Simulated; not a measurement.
# GePt3: a trial structure relaxed, part 2 of 4

Aim: relax GePt3 from this start, structure listed in a database for this formula (C2/m, No. 12), and see where it ends.

DFT PBE, scalar-relativistic, plane waves, PAW.

## (3) Coarse relaxation

input.yaml

```yaml
crystal:
  lattice:
    - [3.9151027335, -3.9123824958, 0.0]
    - [3.9151027335, 3.9123824958, 0.0]
    - [-3.9070935494, 0.0, 3.9954103287]
  atoms:
    - { symbol: Ge, position: [0.25128952, 0.25128952, 0.50011858] }
    - { symbol: Ge, position: [0.74871048, 0.74871048, 0.49988142] }
    - { symbol: Pt, position: [0.25079966, 0.74920034, 0.5] }
    - { symbol: Pt, position: [0.74920034, 0.25079966, 0.5] }
    - { symbol: Pt, position: [0.69280135, 0.69280135, 0.0022675] }
    - { symbol: Pt, position: [0.30719865, 0.30719865, 0.9977325] }
    - { symbol: Pt, position: [0.8084247, 0.1915753, 0.0] }
    - { symbol: Pt, position: [0.1915753, 0.8084247, 0.0] }
basis:
  ecutwfc: 420
kpoints:
  mp_grid: { grid: [4, 4, 4] }
hamiltonian:
  xc: pbe
scf:
  occupations: { method: gaussian, width: 0.1 }
  lower_state_search: "off"
output:
  forces: true
  stress: true
  eigenvalues: true
relax:
  adjacent_minimum: "off"
  f_tol: 0.04
  max_steps: 70
  cell: { stress_tol: 0.4 }
```

Started as:

```sh
$ dft run input.yaml --threads 4 --pin off --max-ram 8192MiB --backend cpu --events-out ev --progress --plain --runs-dir out
```

Standard output:

```text
Warning: RAYON_NUM_THREADS=4 ignored (pool sized by the plan → 4); use --threads N
Engine: dft, x86_64-unknown-linux-gnu
Pseudopotentials: kind: paw
Pseudopotential: Ge, paw, valence charge 14, recommended cutoff 420 eV (normal), Ge.paw
Pseudopotential: Pt, paw, valence charge 18, recommended cutoff 420 eV (normal), Pt.paw
Functional definition: PBE
  parameter kappa = 0.804
  parameter beta = 0.06672455060314922
  exchange = pbe_x(kappa = kappa, mu = beta*pi^2/3)
  correlation = pbe_c(beta = beta)
Crystal: 8 atoms, lattice volume = 122.398 Å³
Basis set: ecut = 420 eV, 2429 PW (Γ), exchange–correlation on 80×80×80 points (8 copies of the dense FFT grid, shifted against one another)
Bands: 82, of which v1, the nominal top of the filled ones, is band 68 counted from 1 (67 counted from 0)
Symmetry: 4 space group operations
Space group: C2/m (ITA 12), of the structure as read, at distance tolerance 5.0e-5 Å
k-points: 24 of 64
Non-local potential: Ge, projectors of the file, l = 0: 2, l = 1: 2, l = 2: 3, l = 3: 1
Non-local potential: Pt, projectors of the file, l = 0: 3, l = 1: 2, l = 2: 2, l = 3: 1
PAW form: soft (Blöchl's): semilocal exchange-correlation on the pseudo side does not see the compensation charge
PAW one-centre angular grid: Ge, 590 points (default); XC on 64 Gauss nodes
PAW one-centre angular grid: Pt, 590 points (default); XC on 64 Gauss nodes
Initial density: superposition of atomic densities (neutral atoms: chi_scale 0, normalization atom), corrected by the library's trained network
Initial wavefunctions: pseudopotential atomic-orbital guess
Functional: x = pbe(κ = 0.804, μ = 0.2195149727645171), c = pbe(β = 0.06672455060314922)
SCF iter   1: F=—  HF=-83730.473057 eV  |F-HF|=—  |Δ(HF+E_count)|=         —  Δρ=4.75e-3  dr2=8.41e-3  ethr=1.77e-3  ⟨swp⟩=5.3  Hψ=6562  notcnv=0  defer=51
preconditioner: auto → Kerker (q_TF=auto, 2.777 Å⁻¹)  [metal: Δε(μ)=0.030 eV  Ē_g=13.575 eV  σ=0.100 eV  W_gap=0.17  n_scr=58 (ndim 8)  ℏωp=31.5 eV  f_vac=0.000  D(μ)=3.60/eV (n_scr^D=26)]
SCF iter   2: F=—  HF=-83730.480673 eV  |F-HF|=—  |Δ(HF+E_count)|=   7.62e-3  Δρ=2.75e-3  dr2=2.72e-3  ethr=6.18e-6  ⟨swp⟩=2.0  Hψ=2755  notcnv=0  defer=53
SCF iter   3: F=—  HF=-83730.482640 eV  |F-HF|=—  |Δ(HF+E_count)|=   1.97e-3  Δρ=2.85e-4  dr2=6.82e-5  ethr=2.00e-6  ⟨swp⟩=2.0  Hψ=2561  notcnv=0  defer=53
SCF iter   4: F=—  HF=-83730.482642 eV  |F-HF|=—  |Δ(HF+E_count)|=   2.01e-6  Δρ=1.09e-4  dr2=1.02e-5  ethr=5.01e-8  ⟨swp⟩=2.0  Hψ=2569  notcnv=0  defer=53
SCF iter   5: F=—  HF=-83730.482641 eV  |F-HF|=—  |Δ(HF+E_count)|=   7.33e-7  Δρ=3.86e-5  dr2=2.60e-6  ethr=7.53e-9  ⟨swp⟩=2.2  Hψ=2495  notcnv=0  defer=53
SCF iter   6: F=—  HF=-83730.482641 eV  |F-HF|=—  |Δ(HF+E_count)|=   3.32e-7  Δρ=1.37e-5  dr2=4.25e-7  ethr=1.91e-9  ⟨swp⟩=2.0  Hψ=2475  notcnv=0  defer=53
SCF iter   7: F=-83730.482641 eV  HF=-83730.482641 eV  |F-HF|=1.70e-8  |Δ(HF+E_count)|=   8.78e-8  Δρ=2.97e-6  dr2=2.24e-8  ethr=7.35e-11  ⟨swp⟩=8.3  Hψ=8088  notcnv=0
SCF 1 converged in 7 iterations: F = -83730.482641 eV  dr2 = 2.24e-8
relax step   1: F+E_penalty+E_count = -83730.48264087 eV  Δ(F+E_penalty+E_count) = +0.000e0 eV  max|allowed force component| = 1.944e-1 eV/Å  Δτ_max = 0.0000 Å  P = +5.267 GPa  Ω = 122.398 Å³  (7 SCF iters, dr2 threshold 1.00e-7 eV, accepted)
Crystal: 8 atoms, lattice volume = 129.381 Å³
Basis set: ecut = 420 eV, 2549 PW (Γ), exchange–correlation on 80×80×80 points (8 copies of the dense FFT grid, shifted against one another)
Initial density: handed on by an earlier stage of this run
Initial wavefunctions: those handed on with the density
iter 1 solved again at ethr=3.51e-5 eV; its pass at ethr=3.10e-3 eV (dr2=4.77e-2 eV) is discarded
SCF iter   1: F=—  HF=-83730.455171 eV  |F-HF|=—  |Δ(HF+E_count)|=         —  Δρ=5.14e-3  dr2=4.97e-2  ethr=3.51e-5  ⟨swp⟩=2.0  Hψ=7819  notcnv=0
preconditioner: auto → Kerker (q_TF=auto, 2.751 Å⁻¹)  [metal: Δε(μ)=0.078 eV  Ē_g=13.124 eV  σ=0.100 eV  W_gap=0.37  n_scr=58 (ndim 8)  ℏωp=30.6 eV  f_vac=0.000  D(μ)=3.14/eV (n_scr^D=14)]
SCF iter   2: F=—  HF=-83730.448122 eV  |F-HF|=—  |Δ(HF+E_count)|=   7.05e-3  Δρ=2.98e-3  dr2=1.77e-2  ethr=3.51e-5  ⟨swp⟩=1.0  Hψ=1968  notcnv=0
SCF iter   3: F=—  HF=-83730.444632 eV  |F-HF|=—  |Δ(HF+E_count)|=   3.49e-3  Δρ=6.74e-4  dr2=8.39e-4  ethr=1.30e-5  ⟨swp⟩=2.5  Hψ=2876  notcnv=0
SCF iter   4: F=—  HF=-83730.444317 eV  |F-HF|=—  |Δ(HF+E_count)|=   3.15e-4  Δρ=2.60e-4  dr2=1.35e-4  ethr=6.17e-7  ⟨swp⟩=2.0  Hψ=2601  notcnv=0
SCF iter   5: F=—  HF=-83730.444280 eV  |F-HF|=—  |Δ(HF+E_count)|=   3.70e-5  Δρ=8.74e-5  dr2=1.51e-5  ethr=9.90e-8  ⟨swp⟩=2.4  Hψ=3113  notcnv=0
SCF iter   6: F=-83730.444277 eV  HF=-83730.444277 eV  |F-HF|=3.22e-7  |Δ(HF+E_count)|=   2.46e-6  Δρ=2.09e-5  dr2=6.62e-7  ethr=5.88e-10  ⟨swp⟩=4.0  Hψ=8005  notcnv=0
SCF 2 converged in 6 iterations: F = -83730.444277 eV  dr2 = 6.62e-7
relax step   2: F+E_penalty+E_count = -83730.44427692 eV  Δ(F+E_penalty+E_count) = +3.836e-2 eV  max|allowed force component| = 1.072e-1 eV/Å  Δτ_max = 0.0119 Å  P = -5.928 GPa  Ω = 129.381 Å³  energy of the carried Pulay correction = -3.043e-3 eV  (6 SCF iters, dr2 threshold 8.00e-7 eV, rejected (line search))
Crystal: 8 atoms, lattice volume = 125.418 Å³
Basis set: ecut = 420 eV, 2459 PW (Γ), exchange–correlation on 80×80×80 points (8 copies of the dense FFT grid, shifted against one another)
iter 1 solved again at ethr=1.10e-5 eV; its pass at ethr=3.10e-3 eV (dr2=1.50e-2 eV) is discarded
SCF iter   1: F=—  HF=-83730.535564 eV  |F-HF|=—  |Δ(HF+E_count)|=         —  Δρ=3.17e-3  dr2=1.52e-2  ethr=1.10e-5  ⟨swp⟩=2.0  Hψ=8074  notcnv=0
preconditioner: auto → Kerker (q_TF=auto, 2.765 Å⁻¹)  [metal: Δε(μ)=0.062 eV  Ē_g=13.371 eV  σ=0.100 eV  W_gap=0.33  n_scr=58 (ndim 8)  ℏωp=31.1 eV  f_vac=0.000  D(μ)=3.65/eV (n_scr^D=26)]
SCF iter   2: F=—  HF=-83730.533274 eV  |F-HF|=—  |Δ(HF+E_count)|=   2.29e-3  Δρ=1.80e-3  dr2=5.11e-3  ethr=1.10e-5  ⟨swp⟩=1.0  Hψ=1968  notcnv=0
SCF iter   3: F=—  HF=-83730.532222 eV  |F-HF|=—  |Δ(HF+E_count)|=   1.05e-3  Δρ=3.43e-4  dr2=1.94e-4  ethr=3.76e-6  ⟨swp⟩=2.0  Hψ=2561  notcnv=0
SCF iter   4: F=—  HF=-83730.532154 eV  |F-HF|=—  |Δ(HF+E_count)|=   6.80e-5  Δρ=1.34e-4  dr2=3.00e-5  ethr=1.42e-7  ⟨swp⟩=2.0  Hψ=2650  notcnv=0
SCF iter   5: F=—  HF=-83730.532155 eV  |F-HF|=—  |Δ(HF+E_count)|=   8.51e-7  Δρ=4.85e-5  dr2=4.75e-6  ethr=2.20e-8  ⟨swp⟩=2.4  Hψ=2877  notcnv=0
SCF iter   6: F=—  HF=-83730.532155 eV  |F-HF|=—  |Δ(HF+E_count)|=   5.43e-7  Δρ=1.04e-5  dr2=1.73e-7  ethr=3.49e-9  ⟨swp⟩=2.3  Hψ=2807  notcnv=0
SCF iter   7: F=—  HF=-83730.532155 eV  |F-HF|=—  |Δ(HF+E_count)|=   2.71e-8  Δρ=2.84e-6  dr2=1.20e-8  ethr=1.27e-10  ⟨swp⟩=2.3  Hψ=3139  notcnv=0
SCF iter   8: F=-83730.532155 eV  HF=-83730.532155 eV  |F-HF|=3.93e-10  |Δ(HF+E_count)|=  3.78e-10  Δρ=8.07e-7  dr2=1.07e-9  ethr=3.76e-12  ⟨swp⟩=4.0  Hψ=5972  notcnv=0
SCF 3 converged in 8 iterations: F = -83730.532155 eV  dr2 = 1.07e-9
relax step   3: F+E_penalty+E_count = -83730.53215457 eV  Δ(F+E_penalty+E_count) = -4.951e-2 eV  max|allowed force component| = 9.687e-2 eV/Å  Δτ_max = 0.0062 Å  P = -0.227 GPa  Ω = 125.418 Å³  energy of the carried Pulay correction = -1.337e-3 eV  (8 SCF iters, accepted)
[... 11 lines left out ...]
relax step   4: F+E_penalty+E_count = -83730.54401923 eV  Δ(F+E_penalty+E_count) = -1.186e-2 eV  max|allowed force component| = 6.927e-2 eV/Å  Δτ_max = 0.0583 Å  P = -0.123 GPa  Ω = 125.248 Å³  energy of the carried Pulay correction = -1.263e-3 eV  (6 SCF iters, dr2 threshold 5.86e-7 eV, accepted)
[... 12 lines left out ...]
relax step   5: F+E_penalty+E_count = -83730.55525820 eV  Δ(F+E_penalty+E_count) = -1.124e-2 eV  max|allowed force component| = 1.851e-1 eV/Å  Δτ_max = 0.1466 Å  P = +0.854 GPa  Ω = 124.889 Å³  energy of the carried Pulay correction = -1.105e-3 eV  (7 SCF iters, dr2 threshold 3.00e-7 eV, accepted)
[... 11 lines left out ...]
relax step   6: F+E_penalty+E_count = -83730.57606973 eV  Δ(F+E_penalty+E_count) = -2.081e-2 eV  max|allowed force component| = 6.051e-2 eV/Å  Δτ_max = 0.0570 Å  P = +0.059 GPa  Ω = 125.616 Å³  energy of the carried Pulay correction = -1.424e-3 eV  (6 SCF iters, dr2 threshold 8.00e-7 eV, accepted)
[... 10 lines left out ...]
relax step   7: F+E_penalty+E_count = -83730.57755731 eV  Δ(F+E_penalty+E_count) = -1.488e-3 eV  max|allowed force component| = 1.042e-2 eV/Å  Δτ_max = 0.0111 Å  P = -0.027 GPa  Ω = 125.616 Å³  energy of the carried Pulay correction = -1.423e-3 eV  (6 SCF iters, dr2 threshold 2.29e-7 eV, accepted)
Initial wavefunctions: pseudopotential atomic-orbital guess (no wavefunctions were taken with the density)
iter 1 solved again at ethr=7.16e-8 eV; its pass at ethr=3.10e-3 eV (dr2=9.74e-5 eV) is discarded
SCF iter   1: F=—  HF=-83730.577451 eV  |F-HF|=—  |Δ(HF+E_count)|=         —  Δρ=6.29e-4  dr2=1.14e-5  ethr=7.16e-8  ⟨swp⟩=3.0  Hψ=11127  notcnv=0
preconditioner: auto → Kerker (q_TF=auto, 2.765 Å⁻¹)  [metal: Δε(μ)=0.034 eV  Ē_g=13.364 eV  σ=0.100 eV  W_gap=0.19  n_scr=54 (ndim 8)  ℏωp=31.1 eV  f_vac=0.000  D(μ)=3.66/eV (n_scr^D=26)]
SCF iter   2: F=—  HF=-83730.578467 eV  |F-HF|=—  |Δ(HF+E_count)|=   1.02e-3  Δρ=3.20e-4  dr2=2.96e-6  ethr=8.35e-9  ⟨swp⟩=1.0  Hψ=1968  notcnv=0
SCF iter   3: F=—  HF=-83730.578821 eV  |F-HF|=—  |Δ(HF+E_count)|=   3.54e-4  Δρ=8.13e-6  dr2=1.98e-8  ethr=2.18e-9  ⟨swp⟩=1.0  Hψ=1968  notcnv=0
iter 4 did not close the SCF: its close was put off for the readings that it lacked (scf_convergence_deferred on its scf_iter line)
SCF iter   4: F=-83730.578821 eV  HF=-83730.578821 eV  |F-HF|=1.09e-9  |Δ(HF+E_count)|=   1.07e-7  Δρ=2.06e-6  dr2=3.53e-9  ethr=1.45e-11  ⟨swp⟩=2.0  Hψ=2969  notcnv=0
iter 5 did not close the SCF: its close was put off for the readings that it lacked (scf_convergence_deferred on its scf_iter line)
SCF iter   5: F=-83730.578821 eV  HF=-83730.578821 eV  |F-HF|=1.60e-10  |Δ(HF+E_count)|=    0.00e0  Δρ=4.47e-7  dr2=3.66e-10  ethr=2.60e-12  ⟨swp⟩=2.5  Hψ=3055  notcnv=0
SCF iter   6: F=-83730.578821 eV  HF=-83730.578821 eV  |F-HF|=2.91e-11  |Δ(HF+E_count)|=  2.91e-11  Δρ=1.56e-7  dr2=6.39e-11  ethr=1.00e-12  ⟨swp⟩=2.0  Hψ=4800  notcnv=0
SCF 8 converged in 6 iterations: F = -83730.578821 eV  dr2 = 6.39e-11
relax step   8: F+E_penalty+E_count = -83730.57882136 eV  Δ(F+E_penalty+E_count) = -1.264e-3 eV  max|allowed force component| = 1.031e-2 eV/Å  Δτ_max = 0.0000 Å  P = -0.035 GPa  Ω = 125.616 Å³  stress off target by 6.87e-2 GPa  SCF on the basis re-selected at this cell (its energy is not comparable with the rows above)  (6 SCF iters)
basis re-selected at this cell: Δ(F+E_penalty+E_count) = -1.264e-3 eV, ΔP = -0.008 GPa vs the last step (what re-selecting the basis moved, of the pressure what is left beyond the Pulay correction that the steps carried, after the strain that the cell walked since its last selection, with what the two solves' SCF thresholds leave and, on support functions, any second-order correction that the steps lacked; it is no measure of the basis error at this ecutwfc). This SCF's stress stands 6.87e-2 GPa from its target on what of the cell is left free (relax.cell.stress_tol is 4.00e-1 GPa) and its largest allowed force component is 1.03e-2 eV/Å (relax.f_tol is 4.00e-2 eV/Å): within both
SCF converged after 6 iterations
Free energy (F): -83730.578821 eV
Harris-Foulkes:  -83730.578821 eV  (|F-HF|=2.91e-11)
Internal energy: -83730.560517 eV  (E = F + TS)
E sigma→0 (E₀):  -83730.569669 eV
Entropy (-TS):   -0.018304 eV (-2.288 meV/atom)
Fermi energy:    20.310960 eV
--- Per-component energies (eV) ---
  E_band       = -1087.563726
  E_kinetic    = 4053.443857
  E_local      = -13301.159898  (includes V_loc(G=0)·N_el)
  E_nonlocal   = 2038.624802
  E_hartree    = 5214.976507
  E_xc         = -1723.116046
  E_vxc        = -1948.193981  (∫ρ·V_xc dr)
  E_paw        = -60766.530266  (= ΣΔE_a)
  E_vpaw       = -2360.233514  (= ΣTr[D̂ρ^β])
  E_aug_tail   = 0.001863  (compensation charges beyond the density's cutoff)
  E_ewald      = -19246.801336
  E_smearing   = -0.018304  (= −TS)
  E_closure    = -0.000000  (closes the sum)
  Σ components = -83730.578821   (vs F -83730.578821, Δ=0.00e0)
--- Forces (eV/Å), atoms counted from 1 ---
  atom   1  Ge     0.00241621     0.00000000     0.00268751
  atom   2  Ge    -0.00241621    -0.00000000    -0.00268751
  atom   3  Pt     0.00000000     0.01030935     0.00000000
  atom   4  Pt     0.00000000    -0.01030935    -0.00000000
  atom   5  Pt     0.00757427     0.00000000     0.00361177
  atom   6  Pt    -0.00757427    -0.00000000    -0.00361177
  atom   7  Pt     0.00000000    -0.00479310     0.00000000
  atom   8  Pt     0.00000000     0.00479310    -0.00000000
  max |Σ_I F_I| component: 4.34e-19 eV/Å
--- Stress (GPa, compression-positive) ---
       -0.010505       0.000000      -0.038259
        0.000000      -0.052079       0.000000
       -0.038259       0.000000      -0.043583
  P = ⅓ Tr σ = -0.0354 GPa (-0.354 kbar)
--- Band table (eV; the first three rows and the last of 24) ---
  k-point 0: bands = ["-78.1310", "-78.1264", "-78.1053", "-78.1053", "-78.0846", "-78.0818", "-32.5280", "-32.5211", "-32.5130", "-32.4804", "-32.4624", "-32.4430", "-32.4429", "-32.4172", "-32.3375", "-32.3166", "-32.3165", "-32.2871", "-32.2454", "-32.2293", "-32.2100", "-32.2072", "-32.2045", "-32.1926", "-4.8569", "-4.8534", "-4.8483", "-4.8391", "-4.8353", "-4.8330", "-4.8318", "-4.8295", "-4.8266", "-4.8192", "8.1392", "10.1464", "13.4677", "14.2307", "14.2640", "14.3823", "14.6304", "14.6950", "14.9206", "14.9364", "15.5710", "15.9745", "16.0754", "16.5148", "16.6455", "16.8389", "16.9165", "17.0283", "17.5055", "17.5302", "17.6551", "17.6750", "17.7170", "17.7284", "17.7731", "18.1448", "18.4960", "18.7357", "18.7367", "18.9552", "19.3270", "19.6258", "19.8270", "20.2871", "20.3767", "20.4372", "20.7194", "21.1347", "21.5815", "21.6436", "23.8376", "24.1094", "24.1617", "26.1813", "26.6903", "28.3102", "29.0009", "29.3425"]
  k-point 1: bands = ["-78.1300", "-78.1264", "-78.1054", "-78.1048", "-78.0847", "-78.0831", "-32.5104", "-32.5075", "-32.4911", "-32.4564", "-32.4467", "-32.4357", "-32.4215", "-32.3958", "-32.3455", "-32.3380", "-32.3174", "-32.3055", "-32.2629", "-32.2476", "-32.2327", "-32.2190", "-32.2168", "-32.2086", "-4.8560", "-4.8535", "-4.8465", "-4.8379", "-4.8337", "-4.8311", "-4.8306", "-4.8289", "-4.8241", "-4.8206", "8.7492", "10.2666", "13.3132", "13.9545", "14.0619", "14.5941", "14.6286", "14.7519", "14.9891", "15.2474", "15.3631", "15.6457", "16.0577", "16.0678", "16.3657", "16.5885", "16.7097", "16.8380", "16.8912", "17.0313", "17.0897", "17.4494", "17.4953", "17.9207", "17.9732", "18.2870", "18.4214", "18.5839", "18.7318", "19.0003", "19.2275", "19.3048", "19.3841", "20.2902", "20.3640", "20.5818", "21.6953", "21.9240", "22.1498", "22.6459", "24.9023", "24.9348", "26.5790", "26.6304", "26.8830", "28.1149", "28.2989", "29.1721"]
  k-point 2: bands = ["-78.1290", "-78.1264", "-78.1054", "-78.1042", "-78.0847", "-78.0847", "-32.4965", "-32.4871", "-32.4557", "-32.4485", "-32.4159", "-32.4159", "-32.3904", "-32.3855", "-32.3378", "-32.3351", "-32.3292", "-32.3229", "-32.3117", "-32.3003", "-32.2564", "-32.2324", "-32.2321", "-32.2094", "-4.8552", "-4.8535", "-4.8448", "-4.8369", "-4.8327", "-4.8300", "-4.8284", "-4.8280", "-4.8216", "-4.8216", "9.7658", "10.4322", "12.1115", "13.6799", "13.7177", "14.2659", "14.9255", "14.9634", "15.0766", "15.7014", "15.7827", "15.7989", "15.8921", "16.1722", "16.3207", "16.3736", "16.6384", "16.6541", "16.7120", "17.0239", "17.0503", "17.2102", "17.3450", "17.4283", "17.8150", "17.8710", "18.0090", "18.3678", "18.3915", "18.4261", "18.4877", "18.8867", "19.2015", "20.1952", "21.0287", "21.1105", "22.7914", "23.0153", "23.2890", "25.1169", "25.3488", "26.5795", "26.7718", "26.9254", "27.0675", "27.2557", "27.3382", "28.7745"]
  k-point 23: bands = ["-78.1272", "-78.1264", "-78.1078", "-78.1061", "-78.0847", "-78.0823", "-32.5157", "-32.4935", "-32.4560", "-32.4550", "-32.4170", "-32.4043", "-32.3964", "-32.3665", "-32.3497", "-32.3474", "-32.3328", "-32.3254", "-32.3003", "-32.2868", "-32.2507", "-32.2465", "-32.2236", "-32.1947", "-4.8520", "-4.8512", "-4.8409", "-4.8405", "-4.8323", "-4.8317", "-4.8311", "-4.8285", "-4.8223", "-4.8185", "9.7991", "10.4014", "12.3540", "13.3715", "13.5491", "14.4700", "14.5640", "14.6379", "14.8489", "15.3335", "15.6376", "15.9002", "15.9548", "16.1973", "16.2438", "16.4656", "16.7134", "16.7522", "16.8773", "16.9436", "17.0706", "17.2561", "17.4611", "17.4842", "17.6210", "18.0478", "18.1009", "18.2614", "18.5314", "18.7244", "19.0448", "19.4445", "19.4693", "20.2983", "20.9108", "21.0461", "21.9058", "23.3812", "24.1853", "24.9988", "25.4872", "25.8320", "26.4162", "26.4643", "27.2435", "27.5326", "27.6180", "28.0347"]
--- Relaxed structure (7 steps of the walk, 6 accepted, 1 SCFs on fresh bases) ---
  F+E_penalty+E_count = -83730.57882136 eV   max|allowed force component| = 1.031e-2 eV/Å   (the final SCF, on the basis selected at the relaxed cell)
  cell:  # Å, volume = 125.6159 Å³
    - [3.9714597625829033, -3.966147172373373, 0.05562855868026853]
    - [3.9714597625829033, 3.966147172373373, 0.05562855868026853]
    - [-3.906565662069996, -1.4642433766006597e-33, 3.932733314497119]
  atoms:
    - { symbol: Ge, position: [0.2711811466298204, 0.2711811466298204, 0.4976338731068493] }
    - { symbol: Ge, position: [0.7288188533701798, 0.7288188533701798, 0.5023661268931511] }
    - { symbol: Pt, position: [0.266311659624588, 0.733688340375412, 0.5000000000000001] }
    - { symbol: Pt, position: [0.733688340375412, 0.266311659624588, 0.5000000000000001] }
    - { symbol: Pt, position: [0.7209707395747182, 0.7209707395747182, 0.04790334728623015] }
    - { symbol: Pt, position: [0.27902926042528187, 0.27902926042528187, 0.9520966527137702] }
    - { symbol: Pt, position: [0.8015791347557198, 0.19842086524428018, 1.734723475976807e-18] }
    - { symbol: Pt, position: [0.19842086524428018, 0.8015791347557198, 1.734723475976807e-18] }
```

Run time: 15 s. Hardware: 4 threads of Intel Xeon 6975P-C (Granite Rapids), shared host; peak memory 0.69 GiB.

Relaxation path:

| step | energy from step 1 (eV/cell) | largest force component (eV/Å) | pressure (GPa) | volume (Å³) |
| --- | --- | --- | --- | --- |
| 1 | 0.0000 | 0.1944 | 5.27 | 122.40 |
| 2 | 0.0384 | 0.1072 | -5.93 | 129.38 |
| 3 | -0.0495 | 0.0969 | -0.23 | 125.42 |
| 4 | -0.0614 | 0.0693 | -0.12 | 125.25 |
| 5 | -0.0726 | 0.1851 | 0.85 | 124.89 |
| 6 | -0.0934 | 0.0605 | 0.06 | 125.62 |
| 7 | -0.0949 | 0.0104 | -0.03 | 125.62 |
| 8 | -0.0962 | 0.0103 | -0.04 | 125.62 |

Step 1 is the start. Step 8 repeats the geometry before it on a plane-wave basis chosen anew for that cell, so its energy need not be comparable with the rows above. Step 2 was tried and not accepted.

Lengths and angles in the start's conventional setting:

|  | before | after | change |
| --- | --- | --- | --- |
| a (Å) | 7.830 | 7.944 | +1.4 % |
| b (Å) | 7.825 | 7.932 | +1.4 % |
| c (Å) | 5.588 | 5.543 | -0.8 % |
| β (°) | 134.36 | 134.01 | -0.3 % |
| volume (Å³/atom) | 15.30 | 15.70 | +2.6 % |
| shortest distance (Å) | 2.494 | 2.476 | -0.7 % |
| space group (0.01 Å) | C2/m | C2/m | same |

The run keeps the 4 symmetry operations of the start, so it could not have lowered the symmetry.

(Continued in part 3 of 4.)
